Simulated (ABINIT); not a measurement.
A run of ABINIT 10.8.3 (patched build) is set up as follows.

File run.abi:

```
# Pseudopotentials
pp_dirpath "./"
pseudos "Ag.hgh, Al.hgh"

# Structure
acell 3*1.0 Angstrom
rprim
     4.0815130000     0.0000000000     0.0000000000
     0.0000000000     4.0815130000     0.0000000000
     0.0000000000     0.0000000000     4.0815130000
ntypat 2
znucl 47 13
natom 4
typat 1 2 2 2
xred
     0.0000000000     0.0000000000     0.0000000000
     0.5000000000     0.5000000000     0.0000000000
     0.5000000000     0.0000000000     0.5000000000
     0.0000000000     0.5000000000     0.5000000000

# Plane-wave basis
ecut 14.0

# k points
kptopt 1
ngkpt 5 5 5
nshiftk 1
shiftk 0.0 0.0 0.0

# Exchange and correlation
ixc 7

# Bands and occupations
nband 18
occopt 3
tsmear 0.00183747

# Spin
nspinor 2
nspden 1
so_psp 2*1

# SCF cycle
nstep 100
tolvrs 1.0e-10

# Output
iomode 3
prtwf 0
prteig 0
prtebands 0
enunit 1
prtden 1
prtvha 1
prtvclmb 1
prtpot 1
```

Potentials or basis: HGH LDA.

Command:

```console
$ abinit run.abi > log 2>&1
```

(1) Estimate the band gap on the k mesh.

(2) Estimate the pressure.

Results:

(1) none (metal or under the smearing width).

(2) -24.6 GPa.

Caveat: so large a pressure means that the cell lies far from this level's equilibrium, or that cutoff or potentials fall short; HGH potentials are hard and often keep d shells in the core, so these values are rough.

The LDA single point with spin-orbit coupling behind this (4 atoms in its input) took 8.7 s (wall time) on one thread of Arm Neoverse V1. The host was shared, so the time is rough.
